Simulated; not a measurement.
# C₄H₅F₃O₂: single points with varied inputs

Aim: run C₄H₅F₃O₂ under a spread of inputs, and see what each costs and gives.

Computed with an electronic-structure code, Gaussian basis. Level: the settings change from run to run.

### 1 The molecule

An earlier PBE0-D4 in a triple-zeta def2 set relaxation fixed the geometry.

SMILES `CCOC(=O)C(F)(F)F`, 14 atoms, charge 0, spin multiplicity 1.

Atoms are counted from 1 here; the program's logs count them from 0.

Bond lengths: C1–C2 1.507 Å, C1–H10 1.091 Å, C1–H11 1.091 Å, C1–H12 1.092 Å, C2–O3 1.442 Å, C2–H13 1.089 Å, C2–H14 1.091 Å, O3–C4 1.318 Å, C4–O5 1.194 Å, C4–C6 1.545 Å, C6–F7 1.321 Å, C6–F8 1.334 Å, C6–F9 1.333 Å. Angles: C2–C1–H10 111.0°, C2–C1–H11 110.9°, C2–C1–H12 109.4°, H10–C1–H11 109.1°, H10–C1–H12 108.1°, H11–C1–H12 108.3°, C1–C2–O3 111.0°, C1–C2–H13 111.9°, C1–C2–H14 111.6°, O3–C2–H13 104.1°, O3–C2–H14 108.5°, H13–C2–H14 109.4°, C2–O3–C4 116.4°, O3–C4–O5 127.7°, O3–C4–C6 109.4°, O5–C4–C6 122.9°, C4–C6–F7 110.5°, C4–C6–F8 110.3° and more.

### 2 revPBE0/aug-cc-pVDZ

File in.yaml:

```yaml
crystal:
  periodic: [false, false, false]
  atoms:
    - {symbol: C, position_ang: [-0.369051, -0.259419, -2.034098]}
    - {symbol: C, position_ang: [-0.198219, 0.896218, -1.081900]}
    - {symbol: O, position_ang: [-0.440604, 0.485379, 0.279440]}
    - {symbol: C, position_ang: [0.576209, -0.058393, 0.918169]}
    - {symbol: O, position_ang: [1.683752, -0.237014, 0.509740]}
    - {symbol: C, position_ang: [0.132073, -0.458031, 2.343511]}
    - {symbol: F, position_ang: [1.142185, -0.987880, 3.010651]}
    - {symbol: F, position_ang: [-0.855598, -1.353284, 2.287726]}
    - {symbol: F, position_ang: [-0.308236, 0.606355, 3.015185]}
    - {symbol: H, position_ang: [0.380847, -1.030128, -1.851953]}
    - {symbol: H, position_ang: [-1.363085, -0.699291, -1.937024]}
    - {symbol: H, position_ang: [-0.249807, 0.095066, -3.060298]}
    - {symbol: H, position_ang: [-0.935068, 1.678996, -1.258014]}
    - {symbol: H, position_ang: [0.804622, 1.321437, -1.141116]}
basis:
  gaussian: {orbitals: aug-cc-pVDZ}
hamiltonian: {xc: {name: revPBE0}}
output: {forces: true}
```

Started as:

```
$ dft run in.yaml --threads 2 --pin off --events-out ev --progress --plain --max-ram 20480MiB --backend cpu
```

The program printed:

```text
Functional definition: revPBE0
  name "revPBE0"
  cite "Zhang & Yang, Phys. Rev. Lett. 80, 890 (1998) doi:10.1103/PhysRevLett.80.890"
  cite "Adamo & Barone, J. Chem. Phys. 110, 6158 (1999) doi:10.1063/1.478522"
  cite "Perdew, Burke & Ernzerhof, Phys. Rev. Lett. 77, 3865 (1996) doi:10.1103/PhysRevLett.77.3865"
  parameter a = 0.25
  parameter kappa = 1.245
  parameter beta = 0.06672455060314922
  exchange = (1 - a)*pbe_x(kappa = kappa, mu = beta*pi^2/3) + a*exact_x
  correlation = pbe_c(beta = beta)
2152 factors; their error is unknown
mean field evaluation 1: about -16459.3190 eV, gradient 7.0e1 eV
mean field evaluation 2: about -16451.7534 eV, gradient 9.6e1 eV
mean field evaluation 4: about -16468.6092 eV, gradient 6.3e0 eV
mean field evaluation 8: about -16468.6801 eV, gradient 1.4e-1 eV
mean field evaluation 16: about -16468.7336 eV, gradient 3.9e-4 eV
mean field -16468.73357126 eV, -605.2147958352 hartree, gradient 4.1e-5 eV, S^2 0.000000; 0 other end points of the search recorded, 0 dependent functions left out
the calculation of the forces begins
reference -16468.73364055 eV, -605.2147983818 hartree; 36, 36 occupied and 216, 216 virtual orbitals, 2152 factors
Total energy: -16468.73364055 eV, -605.2147983818 hartree
Atom 0 at    -0.369051    -0.259419    -2.034098 Å, force    -0.014143    -0.057215    -0.039474 eV/Å
Atom 1 at    -0.198219     0.896218    -1.081900 Å, force     0.041295     0.053572    -0.114826 eV/Å
Atom 2 at    -0.440604     0.485379     0.279440 Å, force    -0.427503     0.150746     0.046070 eV/Å
Atom 3 at     0.576209    -0.058393     0.918169 Å, force    -0.393984    -0.028944     0.384622 eV/Å
Atom 4 at     1.683752    -0.237014     0.509740 Å, force     0.851249    -0.134055    -0.288582 eV/Å
Atom 5 at     0.132073    -0.458031     2.343511 Å, force     0.141856     0.128542    -0.447758 eV/Å
Atom 6 at     1.142185    -0.987880     3.010651 Å, force     0.505700    -0.270738     0.350265 eV/Å
Atom 7 at    -0.855598    -1.353284     2.287726 Å, force    -0.487119    -0.447172    -0.014743 eV/Å
Atom 8 at    -0.308236     0.606355     3.015185 Å, force    -0.215935     0.522567     0.342978 eV/Å
Atom 9 at     0.380847    -1.030128    -1.851953 Å, force     0.141281    -0.153202     0.016878 eV/Å
Atom 10 at    -1.363085    -0.699291    -1.937024 Å, force    -0.200819    -0.088288     0.007418 eV/Å
Atom 11 at    -0.249807     0.095066    -3.060298 Å, force     0.026214     0.078593    -0.203249 eV/Å
Atom 12 at    -0.935068     1.678996    -1.258014 Å, force    -0.148836     0.153152    -0.022159 eV/Å
Atom 13 at     0.804622     1.321437    -1.141116 Å, force     0.180743     0.092444    -0.017439 eV/Å
Dipole moment:    -0.272659     0.226804    -0.560406 e Å
```

Run time: 12 s. Hardware: 2 threads of AMD EPYC 7R13, shared host; peak memory 1.1 GiB.

Largest force 0.909 eV/Å, dipole 3.19 D.

### 3 B3LYP/def2-TZVPD

This run has D3(BJ) dispersion.

in.yaml, as its differences from that of step 2:

```diff
@@ -18,4 +18,4 @@
 basis:
-  gaussian: {orbitals: aug-cc-pVDZ}
-hamiltonian: {xc: {name: revPBE0}}
+  gaussian: {orbitals: def2-TZVPD}
+hamiltonian: {xc: {name: B3LYP}, dispersion: d3bj}
 output: {forces: true}
```

Started as:

```
$ dft run in.yaml --threads 2 --pin off --events-out ev --progress --plain --max-ram 20480MiB --backend cuda --devices 0, --max-vram 18GiB
```

The program printed:

```text
Functional definition: B3LYP
  name "B3LYP"
  cite "Stephens, Devlin, Chabalowski & Frisch, J. Phys. Chem. 98, 11623 (1994) doi:10.1021/j100096a001"
  cite "Becke, Phys. Rev. A 38, 3098 (1988) doi:10.1103/PhysRevA.38.3098"
  cite "Lee, Yang & Parr, Phys. Rev. B 37, 785 (1988) doi:10.1103/PhysRevB.37.785"
  cite "Vosko, Wilk & Nusair, Can. J. Phys. 58, 1200 (1980) doi:10.1139/p80-159"
  parameter a0 = 0.2
  parameter ax = 0.72
  parameter ac = 0.81
  exchange = (1 - a0 - ax)*slater_x + ax*b88_x + a0*exact_x
  correlation = (1 - ac)*vwn_rpa_c + ac*lyp_c
1910 factors; their error is unknown
mean field evaluation 1: about -16470.3695 eV, gradient 8.1e1 eV
mean field evaluation 2: about -16456.0318 eV, gradient 1.2e2 eV
mean field evaluation 4: about -16481.4110 eV, gradient 8.9e0 eV
mean field evaluation 8: about -16481.5436 eV, gradient 2.1e-1 eV
mean field evaluation 16: about -16481.5433 eV, gradient 9.3e-3 eV
mean field -16481.54326988 eV, -605.6855435767 hartree, gradient 9.2e-6 eV, S^2 0.000000; 0 other end points of the search recorded, 0 dependent functions left out
the calculation of the forces begins
reference -16481.54362721 eV, -605.6855567086 hartree; 36, 36 occupied and 357, 357 virtual orbitals, 1910 factors
Total energy: -16482.00920458 eV, -605.7026663611 hartree
Atom 0 at    -0.369051    -0.259419    -2.034098 Å, force    -0.015922    -0.153237    -0.136498 eV/Å
Atom 1 at    -0.198219     0.896218    -1.081900 Å, force     0.027021     0.317239    -0.264918 eV/Å
Atom 2 at    -0.440604     0.485379     0.279440 Å, force    -0.214673     0.040388     0.113332 eV/Å
Atom 3 at     0.576209    -0.058393     0.918169 Å, force    -0.025709    -0.060223     0.179497 eV/Å
Atom 4 at     1.683752    -0.237014     0.509740 Å, force     0.301379    -0.049456    -0.108146 eV/Å
Atom 5 at     0.132073    -0.458031     2.343511 Å, force     0.115743     0.071423    -0.274619 eV/Å
Atom 6 at     1.142185    -0.987880     3.010651 Å, force     0.349077    -0.190927     0.251939 eV/Å
Atom 7 at    -0.855598    -1.353284     2.287726 Å, force    -0.352467    -0.324970    -0.011987 eV/Å
Atom 8 at    -0.308236     0.606355     3.015185 Å, force    -0.155843     0.378204     0.248148 eV/Å
Atom 9 at     0.380847    -1.030128    -1.851953 Å, force    -0.029587     0.017837    -0.011388 eV/Å
Atom 10 at    -1.363085    -0.699291    -1.937024 Å, force     0.027160     0.007900    -0.004929 eV/Å
Atom 11 at    -0.249807     0.095066    -3.060298 Å, force    -0.002221    -0.011960     0.020290 eV/Å
Atom 12 at    -0.935068     1.678996    -1.258014 Å, force     0.035461    -0.031831     0.002856 eV/Å
Atom 13 at     0.804622     1.321437    -1.141116 Å, force    -0.059420    -0.010388    -0.003579 eV/Å
Dipole moment:    -0.272594     0.229513    -0.570081 e Å
```

It took 2.8 s on 1 × H100 (card shared with other runs) with 2 threads of AMD EPYC 7R13, shared host; peak host memory 0.94 GiB.

Largest force 0.480 eV/Å, dipole 3.23 D.

### 4 PBE0/aug-pcseg-2

Options: charge +1, multiplicity 2, finite nuclei, a point charge of 0.50 e beside it, D4 dispersion, high accuracy.

in.yaml, as its differences from that of step 3:

```diff
@@ -18,4 +18,7 @@
 basis:
-  gaussian: {orbitals: def2-TZVPD}
-hamiltonian: {xc: {name: B3LYP}, dispersion: d3bj}
+  gaussian: {orbitals: aug-pcseg-2, nuclear_model: gaussian, point_charges: [{charge: 0.50, position_ang: [5.425, -0.947, 0.298]}]}
+total_charge: 1
+magnetization: {spin_polarized: true, initial_magnetization: 1}
+hamiltonian: {xc: {name: PBE0}, dispersion: d4}
+accuracy: high
 output: {forces: true}
```

Same command.

The program printed:

```text
Functional definition: PBE0
  name "PBE0"
  cite "Adamo & Barone, J. Chem. Phys. 110, 6158 (1999) doi:10.1063/1.478522"
  cite "Perdew, Burke & Ernzerhof, Phys. Rev. Lett. 77, 3865 (1996) doi:10.1103/PhysRevLett.77.3865"
  parent pbe
  parameter a = 0.25
  parameter kappa = 0.804
  parameter beta = 0.06672455060314922
  exchange = (1 - a)*pbe_x(kappa = kappa, mu = beta*pi^2/3) + a*exact_x
  correlation = pbe_c(beta = beta)
8068 factors; integrals over basis functions are off by at most 3.9e-9 eV
mean field evaluation 1: about -16440.1165 eV, gradient 5.8e1 eV
mean field evaluation 2: about -16427.0182 eV, gradient 7.9e1 eV
mean field evaluation 4: about -16451.3650 eV, gradient 1.0e1 eV
mean field evaluation 8: about -16451.8239 eV, gradient 5.7e-1 eV
mean field evaluation 16: about -16451.8755 eV, gradient 1.2e-2 eV
mean field evaluation 32: about -16451.8756 eV, gradient 5.7e-5 eV
mean field -16451.87556125 eV, -604.5952753943 hartree, gradient 9.4e-8 eV, S^2 0.757417; 4 other end points of the search recorded, 0 dependent functions left out
the calculation of the forces begins
reference -16451.87556787 eV, -604.5952756374 hartree; 36, 35 occupied and 493, 494 virtual orbitals, 8068 factors
Total energy: -16452.09849550 eV, -604.6034680766 hartree
Atom 0 at    -0.369051    -0.259419    -2.034098 Å, force    -0.564664     0.293258    -0.003154 eV/Å
Atom 1 at    -0.198219     0.896218    -1.081900 Å, force     0.409194    -0.061863    -0.949883 eV/Å
Atom 2 at    -0.440604     0.485379     0.279440 Å, force     1.514774    -0.536342     1.033148 eV/Å
Atom 3 at     0.576209    -0.058393     0.918169 Å, force    -3.063559     1.394030    -1.069566 eV/Å
Atom 4 at     1.683752    -0.237014     0.509740 Å, force     1.176757    -0.373419    -0.258782 eV/Å
Atom 5 at     0.132073    -0.458031     2.343511 Å, force    -1.080216    -1.216474     3.815924 eV/Å
Atom 6 at     1.142185    -0.987880     3.010651 Å, force    -0.078230     0.284423    -0.696978 eV/Å
Atom 7 at    -0.855598    -1.353284     2.287726 Å, force     0.876675     0.779552    -0.751443 eV/Å
Atom 8 at    -0.308236     0.606355     3.015185 Å, force     0.540920    -0.415947    -1.313378 eV/Å
Atom 9 at     0.380847    -1.030128    -1.851953 Å, force     0.297530    -0.126499     0.028766 eV/Å
Atom 10 at    -1.363085    -0.699291    -1.937024 Å, force     0.053825     0.001853    -0.047657 eV/Å
Atom 11 at    -0.249807     0.095066    -3.060298 Å, force     0.068126    -0.044948     0.032797 eV/Å
Atom 12 at    -0.935068     1.678996    -1.258014 Å, force    -0.314363    -0.017578     0.129898 eV/Å
Atom 13 at     0.804622     1.321437    -1.141116 Å, force    -0.040899     0.083269     0.050251 eV/Å
Dipole moment:    -0.063210     0.366138    -1.072683 e Å
```

Wall time 27 s (1 × H100 (card shared with other runs) with 2 threads of AMD EPYC 7R13, shared host); peak host memory 2.1 GiB.

Largest force 4.148 eV/Å, ⟨S²⟩ 0.757.

### 5 r2SCAN0/def2-TZVPD

Options: charge +1, multiplicity 2, coordinates scaled by 0.96, D3(BJ) dispersion.

File in.yaml:

```yaml
crystal:
  periodic: [false, false, false]
  atoms:
    - {symbol: C, position_ang: [-0.354289, -0.249043, -1.952734]}
    - {symbol: C, position_ang: [-0.190290, 0.860369, -1.038624]}
    - {symbol: O, position_ang: [-0.422980, 0.465964, 0.268262]}
    - {symbol: C, position_ang: [0.553160, -0.056058, 0.881442]}
    - {symbol: O, position_ang: [1.616402, -0.227533, 0.489350]}
    - {symbol: C, position_ang: [0.126790, -0.439710, 2.249771]}
    - {symbol: F, position_ang: [1.096498, -0.948365, 2.890225]}
    - {symbol: F, position_ang: [-0.821374, -1.299153, 2.196217]}
    - {symbol: F, position_ang: [-0.295907, 0.582101, 2.894578]}
    - {symbol: H, position_ang: [0.365613, -0.988923, -1.777875]}
    - {symbol: H, position_ang: [-1.308561, -0.671320, -1.859543]}
    - {symbol: H, position_ang: [-0.239814, 0.091263, -2.937886]}
    - {symbol: H, position_ang: [-0.897665, 1.611836, -1.207694]}
    - {symbol: H, position_ang: [0.772437, 1.268580, -1.095472]}
basis:
  gaussian: {orbitals: def2-TZVPD}
total_charge: 1
magnetization: {spin_polarized: true, initial_magnetization: 1}
hamiltonian: {xc: {name: r2SCAN0}, dispersion: d3bj}
output: {forces: true}
```

Launched as before.

The program printed:

```text
Warning: the engine holds no damping parameters fitted to this dispersion correction and functional, so the run takes those fitted to r2scan0 beside the three-body term, which d3bj leaves out (hamiltonian.dispersion, under Limitations)
Functional definition: r2SCAN0
  name "r2SCAN0"
  cite "Bursch, Neugebauer, Ehlert & Grimme, J. Chem. Phys. 156, 134105 (2022) doi:10.1063/5.0086040"
  cite "Furness, Kaplan, Ning, Perdew & Sun, J. Phys. Chem. Lett. 11, 8208 (2020) doi:10.1021/acs.jpclett.0c02405"
  cite "Furness, Kaplan, Ning, Perdew & Sun, J. Phys. Chem. Lett. 11, 9248 (2020) doi:10.1021/acs.jpclett.0c03077"
  parent r2scan
  parameter a = 0.25
  parameter k0 = 0.174
  parameter k1 = 0.065
  parameter a1 = 4.9479
  exchange = (1 - a)*r2scan_x(k0 = k0, k1 = k1, a1 = a1) + a*exact_x
  correlation = r2scan_c
1910 factors; their error is unknown
mean field evaluation 1: about -16449.3477 eV, gradient 5.6e1 eV
mean field evaluation 2: about -16441.7210 eV, gradient 6.8e1 eV
mean field evaluation 4: about -16459.5028 eV, gradient 7.2e0 eV
mean field evaluation 8: about -16459.7911 eV, gradient 4.8e-1 eV
mean field evaluation 16: about -16459.8196 eV, gradient 3.2e-2 eV
mean field evaluation 32: about -16459.8197 eV, gradient 9.3e-5 eV
mean field -16459.81971360 eV, -604.8872176082 hartree, gradient 3.5e-5 eV, S^2 0.758609; 4 other end points of the search recorded, 0 dependent functions left out
the calculation of the forces begins
reference -16459.81973091 eV, -604.8872182444 hartree; 36, 35 occupied and 357, 358 virtual orbitals, 1910 factors
Total energy: -16459.91206186 eV, -604.8906113444 hartree
Atom 0 at    -0.354289    -0.249043    -1.952734 Å, force    -0.269901    -0.190808    -0.081745 eV/Å
Atom 1 at    -0.190290     0.860369    -1.038624 Å, force     0.009286     0.717437    -1.623587 eV/Å
Atom 2 at    -0.422980     0.465964     0.268262 Å, force    -0.476172    -0.333117     2.024431 eV/Å
Atom 3 at     0.553160    -0.056058     0.881442 Å, force    -6.048578     1.821994    -0.086958 eV/Å
Atom 4 at     1.616402    -0.227533     0.489350 Å, force     6.460442    -1.252150    -1.985144 eV/Å
Atom 5 at     0.126790    -0.439710     2.249771 Å, force    -0.705055    -1.152188     3.583733 eV/Å
Atom 6 at     1.096498    -0.948365     2.890225 Å, force     2.393218    -0.981316     0.840248 eV/Å
Atom 7 at    -0.821374    -1.299153     2.196217 Å, force    -1.326878    -1.182381    -1.122366 eV/Å
Atom 8 at    -0.295907     0.582101     2.894578 Å, force    -0.419917     2.061141     0.018559 eV/Å
Atom 9 at     0.365613    -0.988923    -1.777875 Å, force     1.203388    -1.242281     0.119966 eV/Å
Atom 10 at    -1.308561    -0.671320    -1.859543 Å, force    -1.381283    -0.626828     0.052883 eV/Å
Atom 11 at    -0.239814     0.091263    -2.937886 Å, force     0.226816     0.417195    -1.424706 eV/Å
Atom 12 at    -0.897665     1.611836    -1.207694 Å, force    -1.098403     1.146347    -0.209900 eV/Å
Atom 13 at     0.772437     1.268580    -1.095472 Å, force     1.433038     0.796956    -0.105416 eV/Å
Dipole moment:     0.144291     0.292128    -0.880600 e Å
```

It took 9 s on 1 × H100 (card shared with other runs) with 2 threads of AMD EPYC 7R13, shared host; peak host memory 1.1 GiB.

Largest force 6.874 eV/Å, ⟨S²⟩ 0.759.

### 6 LC-wPBE/def2-TZVP

This run has coordinates scaled by 1.05, density fitting with def2-universal-jkfit, high accuracy.

File in.yaml:

```yaml
crystal:
  periodic: [false, false, false]
  atoms:
    - {symbol: C, position_ang: [-0.387504, -0.272390, -2.135803]}
    - {symbol: C, position_ang: [-0.208130, 0.941029, -1.135995]}
    - {symbol: O, position_ang: [-0.462634, 0.509648, 0.293412]}
    - {symbol: C, position_ang: [0.605019, -0.061313, 0.964077]}
    - {symbol: O, position_ang: [1.767940, -0.248865, 0.535227]}
    - {symbol: C, position_ang: [0.138677, -0.480932, 2.460687]}
    - {symbol: F, position_ang: [1.199294, -1.037274, 3.161184]}
    - {symbol: F, position_ang: [-0.898378, -1.420948, 2.402113]}
    - {symbol: F, position_ang: [-0.323648, 0.636673, 3.165945]}
    - {symbol: H, position_ang: [0.399889, -1.081634, -1.944550]}
    - {symbol: H, position_ang: [-1.431239, -0.734256, -2.033875]}
    - {symbol: H, position_ang: [-0.262297, 0.099819, -3.213313]}
    - {symbol: H, position_ang: [-0.981821, 1.762946, -1.320915]}
    - {symbol: H, position_ang: [0.844853, 1.387509, -1.198172]}
basis:
  gaussian: {orbitals: def2-TZVP, fitting: {mean_field: def2-universal-jkfit}}
hamiltonian: {xc: {name: LC-wPBE}}
accuracy: high
```

The command is unchanged.

The program printed:

```text
Functional definition: LC-wPBE
  name "LC-wPBE"
  cite "Vydrov & Scuseria, J. Chem. Phys. 125, 234109 (2006) doi:10.1063/1.2409292"
  cite "Heyd & Scuseria, J. Chem. Phys. 120, 7274 (2004) doi:10.1063/1.1668634"
  cite "Ernzerhof & Perdew, J. Chem. Phys. 109, 3313 (1998) doi:10.1063/1.476928"
  cite "Perdew, Burke & Ernzerhof, Phys. Rev. Lett. 77, 3865 (1996) doi:10.1103/PhysRevLett.77.3865"
  parent pbe
  parameter omega = 0.4/bohr
  exchange = pbe_x_sr(omega) + exact_x_lr(omega)
  correlation = pbe_c
775 factors; integrals over basis functions are off by at most 1.6e0 eV
775 factors; integrals over basis functions are off by at most 9.9e-7 eV
mean field evaluation 1: about -16461.8034 eV, gradient 7.4e1 eV
mean field evaluation 2: about -16456.7824 eV, gradient 9.8e1 eV
mean field evaluation 4: about -16470.7964 eV, gradient 5.9e0 eV
mean field evaluation 8: about -16470.8627 eV, gradient 1.0e-1 eV
mean field evaluation 16: about -16470.8628 eV, gradient 9.2e-5 eV
mean field -16470.86276929 eV, -605.2930424197 hartree, gradient 5.4e-8 eV, S^2 0.000000; 0 other end points of the search recorded, 0 dependent functions left out
reference -16470.86276929 eV, -605.2930424197 hartree; 36, 36 occupied and 273, 273 virtual orbitals, 775 factors
Total energy: -16470.86276929 eV, -605.2930424197 hartree
```

Run time: 2.1 s. Hardware: 1 × H100 (card shared with other runs) with 2 threads of AMD EPYC 7R13, shared host; peak host memory 0.84 GiB.

(Part 1 of 2 ends here.)
